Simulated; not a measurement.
**C on a Al(111) slab cut from the Fm-3m phase: a line through a two-coordinate scan**

One line of a two-coordinate grid on C on a Al(111) slab cut from the Fm-3m phase (3 atoms of substrate and one adsorbate in a 1 × 1 cell): height of C4 above the plane of Al3 is varied, at position of C4 along the long diagonal of the hexagonal surface cell, from above Al3 = 4.40 Å.

Method: DFT PBE, scalar-relativistic, plane waves, PAW.

30 further runs of the same task are left out: 1 that didn't finish, 29 set aside as unsound or not needed.

### 1 The system as given

It takes space group Cm (No. 8, monoclinic). Conventional cell: a = 4.949 Å, b = 2.857 Å, c = 21.602 Å, α = 90.00°, β = 90.00°, γ = 90.00°. Al (site symmetry m) is surrounded by 9 Al at 2.83 to 2.86 Å. Al (site symmetry m) has 12 Al at 2.83 to 2.86 Å as nearest neighbours. Al (site symmetry m) has 1 C at 1.49 Å as nearest neighbours. Around C (site symmetry m) lie 1 Al at 1.49 Å.

Structure file:

```cif
data_structure
_symmetry_space_group_name_H-M 'P 1'
_symmetry_Int_Tables_number 1
_cell_length_a 2.8572
_cell_length_b 2.8572
_cell_length_c 21.6016
_cell_angle_alpha 90.000
_cell_angle_beta 90.000
_cell_angle_gamma 120.000
_cell_volume 152.72
loop_
_atom_site_label
_atom_site_type_symbol
_atom_site_fract_x
_atom_site_fract_y
_atom_site_fract_z
_atom_site_occupancy
Al1 Al 0.66667 0.33333 0.18517 1
Al2 Al 0.33333 0.66667 0.29169 1
Al3 Al 0.00000 0.00000 0.39819 1
C1 C 0.88889 0.11111 0.46208 1
```

This is the geometry of the first run shown, built on a cell relaxed beforehand with the same method.

### 2 What is varied

Atoms count from 1 in the order of the input.

C is moved along a line over the surface and along the normal, above a rigid substrate.

First coordinate, position of C4 along the long diagonal of the hexagonal surface cell, from above Al3: 9 values from 0.00 to 4.40 Å, periodic. Second coordinate, height of C4 above the plane of Al3: 8 values from 0.63 to 3.73 Å.

Nothing else is relaxed. Points are written as (first, second).

### 3 Grid point (4.40 Å, 1.38 Å)

The cell repeats along c, and a dipole correction in the vacuum removes the field between the copies.

The input, input.yaml:

```yaml
crystal:
  lattice:
    - [2.8571514048, 0.0, 0.0]
    - [-1.4285757024, 2.474365699, 0.0]
    - [0.0, 0.0, 21.6016424675]
  atoms:
    - { symbol: Al, position: [0.6666666667, 0.3333333333, 0.1851711047] }
    - { symbol: Al, position: [0.3333333333, 0.6666666667, 0.2916873739] }
    - { symbol: Al, position: [0.0, 0.0, 0.3981939096] }
    - { symbol: C, position: [0.8888888889, -0.8888888889, 0.4620779407], spin: 2.0 }
basis:
  ecutwfc: 420
kpoints:
  mp_grid: { grid: [9, 9, 1] }
hamiltonian:
  xc: pbe
scf:
  occupations: { method: gaussian, width: 0.1 }
output:
  forces: true
  eigenvalues: true
  populations: true
magnetization:
  spin_polarized: true
efield:
  axis: 3
  dipole_correction: true
  ramp_width: 0.04
```

Launch:

```
$ dft run input.yaml --threads 1 --pin off --max-ram 3072MiB --backend cpu --events-out ev --progress --plain --runs-dir out
```

The program printed, shortened:

```text
Warning: RAYON_NUM_THREADS=1 ignored (pool sized by the plan → 1); use --threads N
[...]
Pseudopotentials: kind: paw
Pseudopotential: Al, paw, valence charge 3, recommended cutoff 420 eV (normal), Al.paw
Pseudopotential: C, paw, valence charge 4, recommended cutoff 420 eV (normal), C.paw
Functional definition: PBE
[...]
Crystal: 4 atoms, lattice volume = 152.716 Å³
Basis set: ecut = 420 eV, 2989 PW (Γ), exchange–correlation on 40×40×300 points (8 copies of the dense FFT grid, shifted against one another)
Bands: 12, of which v1, the nominal top of the filled ones, is band 7 counted from 1 (6 counted from 0)
Symmetry: 2 space group operations
k-points: 25 of 81 (time reversal used)
[...]
Starting moments: Σ|m| = 2 μB on 1 of 4 sites
[...]
SCF iter   1: F=—  HF=-1857.530209 eV  |F-HF|=—  |Δ(HF+E_count)|=         —  Δρ=4.26e-2 (↑3.12e-2 ↓4.26e-2)  dr2=5.84e1  dr2_m=1.18e-1  M=1.214 μB ∫|m|=1.326 μB  β_m=0.30  ethr=3.10e-3  p=-0.000 e·Å  D=-2.55e-9 V/Å  ΔV_dip=0.00 eV  dr2_dipole=2.42e1  V_vac-E_F(+/−)=7.88/7.88 eV  ⟨swp⟩=9.9 [...]
spin=Collinear: LDOS preconditioning applied to the charge; magnetization (m = ρ↑ − ρ↓) channel mixes plain (no charge-response kernel on spin).
[...]
spin-set hold released at iteration 9 (site moments contracting): the magnetisation degrees of freedom join the quasi-Newton model from the next iteration; the mixer history was flushed
[...]
SCF converged after 19 iterations
Magnetization: 0.6873 μB (6.8436 up, 6.1564 down)
Absolute magnetization: 0.7659 μB (∫|ρ↑−ρ↓|, with the PAW one-centre terms)
Spin contamination: 0.0897 ħ² per cell (⟨S²⟩ above its minimum at these occupations)
Per-site moments (μB) at R_I (Å): [(0.009240013892632884, 1.1678462079908067), (0.0027001462576238706, 1.167775720177886), (0.009536992687373593, 0.6127735700609929), (0.28732155052245506, 0.6127735700609929)]
Free energy (F): -1854.754881 eV
[...]
E sigma→0 (E₀):  -1854.747563 eV
Entropy (-TS):   -0.014635 eV (-3.659 meV/atom)
Fermi energy:    -0.653509 eV
Dipole field:    D = -0.142506 V/Å  (p = -0.120269 e·Å, saw-weighted, corrected)
Work function:   Φ+ = 7.1424 eV   Φ− = 4.0640 eV
Levels:          The Fermi level and band energies are counted from a zero that moves with the ramp; work functions are not
[...]
--- Forces (eV/Å), atoms counted from 1 ---
  atom   1  Al     0.01249716    -0.00721524    -0.22828737
  atom   2  Al     0.00472495    -0.00272795     0.07496430
  atom   3  Al     6.92541029    -3.99838749   -16.72325923
  atom   4  C     -6.94263571     4.00833259    16.87656433
[...]
--- Band table (eV; the first three rows and the last of 50) ---
  k-point 0 ↑: bands = ["-13.4022", "-11.0059", "-8.7483", "-5.6795", "-3.1076", "-0.5520", "1.2509", "1.3045", "2.6622", "4.0172", "5.4178", "6.2666"]
[...]
--- Löwdin populations: 4 sites ---
  site symbol       q [e]    m [muB]
     0     Al      2.9431     0.0159
     1     Al      2.9941     0.0094
     2     Al      2.4964    -0.0272
     3      C      4.3610     0.6844
  spilling = 0.015795 (of n_electrons = 13.000000)
```

Run time: 20 s. Hardware: 1 thread of Intel Xeon Platinum 8259CL at 2.50GHz (Skylake/Cascade Lake), shared host; peak memory 0.46 GiB.

This gives work function 7.14 eV (top face), 4.06 eV (bottom face); dipole along +c -0.120 e·Å per cell.

### 4 Point (4.40 Å, 1.76 Å)

Changes to input.yaml since step 3:

```diff
@@ -9,3 +9,3 @@
     - { symbol: Al, position: [0.0, 0.0, 0.3981939096] }
-    - { symbol: C, position: [0.8888888889, -0.8888888889, 0.4620779407], spin: 2.0 }
+    - { symbol: C, position: [0.8888888889, -0.8888888889, 0.4796691957], spin: 2.0 }
 basis:
```

Launch:

```
$ dft run input.yaml --threads 1 --pin off --max-ram 3072MiB --backend cpu --events-out ev --progress --plain --runs-dir out
```

The program printed, shortened:

```text
Warning: RAYON_NUM_THREADS=1 ignored (pool sized by the plan → 1); use --threads N
[...]
[... 4 set-up lines as earlier in the session ...]
[...]
Crystal: 4 atoms, lattice volume = 152.716 Å³
Basis set: ecut = 420 eV, 2989 PW (Γ), exchange–correlation on 40×40×300 points (8 copies of the dense FFT grid, shifted against one another)
Bands: 12, of which v1, the nominal top of the filled ones, is band 7 counted from 1 (6 counted from 0)
[... 1 set-up line as earlier in the session ...]
k-points: 25 of 81 (time reversal used)
[...]
Starting moments: Σ|m| = 2 μB on 1 of 4 sites
[...]
Entropy (-TS):   -0.018357 eV (-4.589 meV/atom)
Fermi energy:    -0.616561 eV
Dipole field:    D = -0.155920 V/Å  (p = -0.131590 e·Å, saw-weighted, corrected)
Work function:   Φ+ = 7.3352 eV   Φ− = 3.9671 eV
Levels:          The Fermi level and band energies are counted from a zero that moves with the ramp; work functions are not
[...]
--- Forces (eV/Å), atoms counted from 1 ---
  atom   1  Al     0.00552192    -0.00318808    -0.20145775
  atom   2  Al     0.00046388    -0.00026782     0.21800737
  atom   3  Al     1.14945898    -0.66364045    -1.98112664
  atom   4  C     -1.15544373     0.66709575     1.96456733
[...]
--- Band table (eV; the first three rows and the last of 50) ---
  k-point 0 ↑: bands = ["-12.4819", "-10.9863", "-8.8865", "-5.9720", "-3.2563", "-0.6610", "2.1150", "2.3788", "2.5018", "3.7947", "5.2959", "6.5943"]
[...]
--- Löwdin populations: 4 sites ---
  site symbol       q [e]    m [muB]
     0     Al      2.9478     0.0221
     1     Al      2.9869     0.0230
     2     Al      2.6519     0.0057
     3      C      4.2316     0.1609
  spilling = 0.013993 (of n_electrons = 13.000000)
```

It took 21 s on 1 thread of Intel Xeon Platinum 8259CL at 2.50GHz (Skylake/Cascade Lake), shared host; peak memory 0.46 GiB.

This gives work function 7.34 eV (top face), 3.97 eV (bottom face); dipole along +c -0.132 e·Å per cell.

### 5 Grid point (4.40 Å, 2.13 Å)

Changes to input.yaml since step 4:

```diff
@@ -9,3 +9,3 @@
     - { symbol: Al, position: [0.0, 0.0, 0.3981939096] }
-    - { symbol: C, position: [0.8888888889, -0.8888888889, 0.4796691957], spin: 2.0 }
+    - { symbol: C, position: [0.8888888889, -0.8888888889, 0.4967975229], spin: 2.0 }
 basis:
```

Launch:

```
$ dft run input.yaml --threads 1 --pin off --max-ram 3072MiB --backend cpu --events-out ev --progress --plain --runs-dir out
```

The program printed, shortened:

```text
[...]
WARN: the starting moments were not kept: the SCF closed with an absolute magnetisation of 1.0e-5 μB, where they sum to 2 μB in size (1 site). That is at most 0.1 of that sum. Measured as dr2_m measures the in/out step, that magnetisation stands 3.6e-11 eV from none, at or under the [...]
SCF converged after 26 iterations
Magnetization: 0.0000 μB (6.5000 up, 6.5000 down)
Absolute magnetization: 0.0000 μB (∫|ρ↑−ρ↓|, with the PAW one-centre terms)
Spin contamination: 0.0000 ħ² per cell (⟨S²⟩ above its minimum at these occupations)
Per-site moments (μB) at R_I (Å): [(-6.734292615738546e-8, 1.1678462079908067), (-1.2103909761131658e-7, 1.167775720177886), (8.570713427726541e-8, 0.907429213235703), (4.005818560945196e-6, 0.907429213235703)]
Free energy (F): -1857.653239 eV
[...]
E sigma→0 (E₀):  -1857.645878 eV
Entropy (-TS):   -0.014723 eV (-3.681 meV/atom)
Fermi energy:    -0.520279 eV
Dipole field:    D = -0.135820 V/Å  (p = -0.114627 e·Å, saw-weighted, corrected)
Work function:   Φ+ = 7.0031 eV   Φ− = 4.0692 eV
Levels:          The Fermi level and band energies are counted from a zero that moves with the ramp; work functions are not
[...]
--- Forces (eV/Å), atoms counted from 1 ---
  atom   1  Al    -0.00887967     0.00512668    -0.18139430
  atom   2  Al    -0.00606022     0.00349887     0.24857218
  atom   3  Al     0.06944146    -0.04009205     1.42152051
  atom   4  C     -0.05450055     0.03146591    -1.48869648
[...]
--- Band table (eV; the first three rows and the last of 50) ---
  k-point 0 ↑: bands = ["-11.4940", "-10.7453", "-8.9043", "-6.1436", "-3.3469", "-0.7214", "2.0973", "2.8632", "2.8935", "3.7433", "5.2312", "6.4433"]
[...]
--- Löwdin populations: 4 sites ---
  site symbol       q [e]    m [muB]
     0     Al      2.9461     0.0000
     1     Al      2.9748     0.0000
     2     Al      2.7587     0.0000
     3      C      4.1553     0.0000
  spilling = 0.012707 (of n_electrons = 13.000000)
```

Run time: 23 s. Hardware: 1 thread of Intel Xeon Platinum 8259CL at 2.50GHz (Skylake/Cascade Lake), shared host; peak memory 0.45 GiB.

Read from this run: work function 7.00 eV (top face), 4.07 eV (bottom face); dipole along +c -0.115 e·Å per cell.

### 6 Grid point (4.40 Å, 2.53 Å)

Changes to input.yaml since step 5:

```diff
@@ -9,3 +9,3 @@
     - { symbol: Al, position: [0.0, 0.0, 0.3981939096] }
-    - { symbol: C, position: [0.8888888889, -0.8888888889, 0.4967975229], spin: 2.0 }
+    - { symbol: C, position: [0.8888888889, -0.8888888889, 0.5153146333], spin: 2.0 }
 basis:
```

Launch:

```
$ dft run input.yaml --threads 1 --pin off --max-ram 3072MiB --backend cpu --events-out ev --progress --plain --runs-dir out
```

The program printed, shortened:

```text
Warning: RAYON_NUM_THREADS=1 ignored (pool sized by the plan → 1); use --threads N
[...]
[... 4 set-up lines as earlier in the session ...]
[...]
Crystal: 4 atoms, lattice volume = 152.716 Å³
Basis set: ecut = 420 eV, 2989 PW (Γ), exchange–correlation on 40×40×300 points (8 copies of the dense FFT grid, shifted against one another)
Bands: 12, of which v1, the nominal top of the filled ones, is band 7 counted from 1 (6 counted from 0)
[... 1 set-up line as earlier in the session ...]
k-points: 25 of 81 (time reversal used)
[...]
Starting moments: Σ|m| = 2 μB on 1 of 4 sites
[...]
Entropy (-TS):   -0.013275 eV (-3.319 meV/atom)
Fermi energy:    -0.337539 eV
Dipole field:    D = -0.111676 V/Å  (p = -0.094251 e·Å, saw-weighted, corrected)
Work function:   Φ+ = 6.5501 eV   Φ− = 4.1377 eV
Levels:          The Fermi level and band energies are counted from a zero that moves with the ramp; work functions are not
[...]
--- Forces (eV/Å), atoms counted from 1 ---
  atom   1  Al    -0.01612446     0.00930946    -0.17769749
  atom   2  Al    -0.00734464     0.00424043     0.09442023
  atom   3  Al    -0.08095363     0.04673860     1.55788029
  atom   4  C      0.10442304    -0.06028867    -1.47460291
[...]
--- Band table (eV; the first three rows and the last of 50) ---
  k-point 0 ↑: bands = ["-11.0859", "-10.5852", "-8.9894", "-6.2733", "-3.4481", "-1.0858", "1.6733", "2.7096", "2.7239", "3.6836", "5.1096", "6.1313"]
[...]
--- Löwdin populations: 4 sites ---
  site symbol       q [e]    m [muB]
     0     Al      2.9461    -0.0068
     1     Al      2.9620     0.0140
     2     Al      2.8312    -0.0042
     3      C      4.1047     0.3979
  spilling = 0.011999 (of n_electrons = 13.000000)
```

It took 21 s on 1 thread of Intel Xeon Platinum 8259CL at 2.50GHz (Skylake/Cascade Lake), shared host; peak memory 0.42 GiB.

From the log: work function 6.55 eV (top face), 4.14 eV (bottom face); dipole along +c -0.094 e·Å per cell.

### 7 Point (4.40 Å, 3.03 Å)

Changes to input.yaml since step 6:

```diff
@@ -9,3 +9,3 @@
     - { symbol: Al, position: [0.0, 0.0, 0.3981939096] }
-    - { symbol: C, position: [0.8888888889, -0.8888888889, 0.5153146333], spin: 2.0 }
+    - { symbol: C, position: [0.8888888889, -0.8888888889, 0.5384610214], spin: 2.0 }
 basis:
```

Launch:

```
$ dft run input.yaml --threads 1 --pin off --max-ram 3072MiB --backend cpu --events-out ev --progress --plain --runs-dir out
```

The program printed, shortened:

```text
[...]
SCF converged after 20 iterations
Magnetization: 0.6664 μB (6.8332 up, 6.1668 down)
Absolute magnetization: 0.6959 μB (∫|ρ↑−ρ↓|, with the PAW one-centre terms)
Spin contamination: 0.0919 ħ² per cell (⟨S²⟩ above its minimum at these occupations)
Per-site moments (μB) at R_I (Å): [(0.004531512690401531, 1.1678462079908067), (0.01959523664074194, 1.167775720177886), (0.00543919481271092, 1.167775720177886), (0.501067684289074, 1.1785749544745714)]
Free energy (F): -1856.448587 eV
[...]
E sigma→0 (E₀):  -1856.440729 eV
Entropy (-TS):   -0.015716 eV (-3.929 meV/atom)
Fermi energy:    -0.192226 eV
Dipole field:    D = -0.102214 V/Å  (p = -0.086265 e·Å, saw-weighted, corrected)
Work function:   Φ+ = 6.2748 eV   Φ− = 4.0668 eV
Levels:          The Fermi level and band energies are counted from a zero that moves with the ramp; work functions are not
[...]
--- Forces (eV/Å), atoms counted from 1 ---
  atom   1  Al    -0.00909962     0.00525367    -0.20939700
  atom   2  Al     0.00065770    -0.00037972     0.00907111
  atom   3  Al    -0.05452848     0.03148203     1.00470964
  atom   4  C      0.06296904    -0.03635519    -0.80438104
[...]
--- Band table (eV; the first three rows and the last of 50) ---
  k-point 0 ↑: bands = ["-10.8749", "-10.3840", "-9.0340", "-6.2986", "-3.3822", "-1.4764", "1.1582", "2.8180", "2.8216", "3.5539", "4.9507", "5.9267"]
[...]
--- Löwdin populations: 4 sites ---
  site symbol       q [e]    m [muB]
     0     Al      2.9503     0.0138
     1     Al      2.9486     0.0347
     2     Al      2.8793     0.0065
     3      C      4.0685     0.6082
  spilling = 0.011792 (of n_electrons = 13.000000)
```

Wall time 19 s (1 thread of Intel Xeon Platinum 8259CL at 2.50GHz (Skylake/Cascade Lake), shared host); peak memory 0.45 GiB.

From the log: work function 6.27 eV (top face), 4.07 eV (bottom face); dipole along +c -0.086 e·Å per cell.

### 8 Grid point (4.40 Å, 3.73 Å)

Changes to input.yaml since step 7:

```diff
@@ -9,3 +9,3 @@
     - { symbol: Al, position: [0.0, 0.0, 0.3981939096] }
-    - { symbol: C, position: [0.8888888889, -0.8888888889, 0.5384610214], spin: 2.0 }
+    - { symbol: C, position: [0.8888888889, -0.8888888889, 0.5708659648], spin: 2.0 }
 basis:
```

Launch:

```
$ dft run input.yaml --threads 1 --pin off --max-ram 3072MiB --backend cpu --events-out ev --progress --plain --runs-dir out
```

The program printed, shortened:

```text
Warning: RAYON_NUM_THREADS=1 ignored (pool sized by the plan → 1); use --threads N
[...]
[... 4 set-up lines as earlier in the session ...]
[...]
Crystal: 4 atoms, lattice volume = 152.716 Å³
Basis set: ecut = 420 eV, 2989 PW (Γ), exchange–correlation on 40×40×300 points (8 copies of the dense FFT grid, shifted against one another)
Bands: 12, of which v1, the nominal top of the filled ones, is band 7 counted from 1 (6 counted from 0)
[... 1 set-up line as earlier in the session ...]
k-points: 25 of 81 (time reversal used)
[...]
Starting moments: Σ|m| = 2 μB on 1 of 4 sites
[...]
Entropy (-TS):   -0.026397 eV (-6.599 meV/atom)
Fermi energy:    -0.120061 eV
Dipole field:    D = -0.099400 V/Å  (p = -0.083890 e·Å, saw-weighted, corrected)
Work function:   Φ+ = 6.1485 eV   Φ− = 4.0013 eV
Levels:          The Fermi level and band energies are counted from a zero that moves with the ramp; work functions are not
[...]
--- Forces (eV/Å), atoms counted from 1 ---
  atom   1  Al    -0.00394561     0.00227800    -0.22588769
  atom   2  Al     0.00118574    -0.00068459    -0.01768924
  atom   3  Al    -0.01148577     0.00663131     0.51553970
  atom   4  C      0.01424583    -0.00822483    -0.27193884
[...]
--- Band table (eV; the first three rows and the last of 50) ---
  k-point 0 ↑: bands = ["-10.7828", "-10.2387", "-9.0076", "-6.2631", "-3.1976", "-1.6707", "0.7743", "2.8880", "2.8887", "3.3965", "4.7859", "5.8208"]
[...]
--- Löwdin populations: 4 sites ---
  site symbol       q [e]    m [muB]
     0     Al      2.9532    -0.0044
     1     Al      2.9425     0.0017
     2     Al      2.9065    -0.0061
     3      C      4.0438     0.6476
  spilling = 0.011844 (of n_electrons = 13.000000)
```

It took 22 s on 1 thread of Intel Xeon Platinum 8259CL at 2.50GHz (Skylake/Cascade Lake), shared host; peak memory 0.45 GiB.

From the log: work function 6.15 eV (top face), 4.00 eV (bottom face); dipole along +c -0.084 e·Å per cell.

### 9 Results

| height of C4 above the plane of Al3 (Å) | step | energy (eV) | slope (eV per Å) | magnetic moment (μB per cell) | work function of the top face (eV) | dipole moment (e·Å) |
| --- | --- | --- | --- | --- | --- | --- |
| 1.38 | 3 | 2.97 | −16.9 | 0.69 | 7.14 | −0.120 |
| 1.76 | 4 | 0.00 | −2.0 | 0.22 | 7.34 | −0.132 |
| 2.13 | 5 | 0.07 | 1.5 | 0.00 | 7.00 | −0.115 |
| 2.53 | 6 | 0.71 | 1.5 | 0.40 | 6.55 | −0.094 |
| 3.03 | 7 | 1.27 | 0.8 | 0.67 | 6.27 | −0.086 |
| 3.73 | 8 | 1.62 | 0.3 | 0.64 | 6.15 | −0.084 |

Energies count from the lowest point of the line. Slopes come from the forces (and the stress, where the cell changes), not from differences of energies.

The lowest point of the line is at 1.76 Å. The highest point computed, at 1.38 Å, lies 2.97 eV above the lowest. This is one cut through a surface in two coordinates; the map's lowest point lies off it. The host is rigid and the atom is kept to this plane, so wells and barriers of the map are not those of diffusion. Where forces pass 15 eV/Å atoms stand far too close, the PAW spheres overlap strongly and those numbers are rough.
